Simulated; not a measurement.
Program: an electronic-structure code.

Input:

```yaml
crystal:
  lattice:
    - [-3.037671, -5.261401, 0.0]
    - [4.556507, -2.6307, 0.0]
    - [0.0, 0.0, 5.924265]
  atoms:
    - { symbol: W, position: [0.75111171, 0.53645695, 0.05824086] }
    - { symbol: C, position: [0.49594986, 0.66032828, 0.32123476] }
    - { symbol: W, position: [0.76034932, 0.4890704, 0.53213931] }
    - { symbol: C, position: [0.51905163, 0.64161762, 0.7419405] }
    - { symbol: W, position: [0.50622065, -0.00288533, -0.00667088] }
    - { symbol: C, position: [0.28156248, 0.18525099, 0.2057342] }
    - { symbol: W, position: [0.44652793, 0.01222226, 0.48036504] }
    - { symbol: C, position: [0.28332923, 0.16704173, 0.76447898] }
    - { symbol: W, position: [0.25918874, 0.49876825, 0.01569795] }
    - { symbol: C, position: [0.01904848, 0.64101639, 0.29763629] }
    - { symbol: W, position: [0.23377075, 0.51525138, 0.54044337] }
    - { symbol: C, position: [0.04508182, 0.69403584, 0.75427949] }
    - { symbol: W, position: [-0.00157654, -0.03183684, -0.00244484] }
    - { symbol: C, position: [0.75380599, 0.15355323, 0.31355255] }
    - { symbol: W, position: [-0.02426868, -0.04110787, 0.51038004] }
    - { symbol: C, position: [0.75987868, 0.13524145, 0.78770347] }
basis:
  ecutwfc: 420.0
kpoints:
  mp_grid: { grid: [2, 3, 2] }
hamiltonian:
  xc: pbe
  pseudopotentials: { kind: paw, paw: { folder: soft_1 } }
scf:
  occupations: { method: fermi_dirac, width: 0.24 }
  lower_state_search: "off"
  max_iter: 85
md:
  timestep: -0.5
  n_steps: 25
  ensemble: nvt_langevin
  temperature: 2240.0
  initial_velocities: maxwell_boltzmann
  seed: 627890
  friction: 0.02
```

Command:

```bash
$ dft run input.yaml --threads 2 --pin off --max-ram 5120MiB --backend cpu --events-out ev --progress --plain --runs-dir out
```

Q: What happens when this is run?

A: The input was rejected before any iteration.

```
Error: invalid value for `md.timestep`: must be finite and > 0; got -0.5 fs
```

Timing: the PBE dynamics run behind this (16 atoms in its input) lasted 0.03 s of wall time on 2 threads of Arm Neoverse V1. The host was shared with other jobs. The program was a development build.
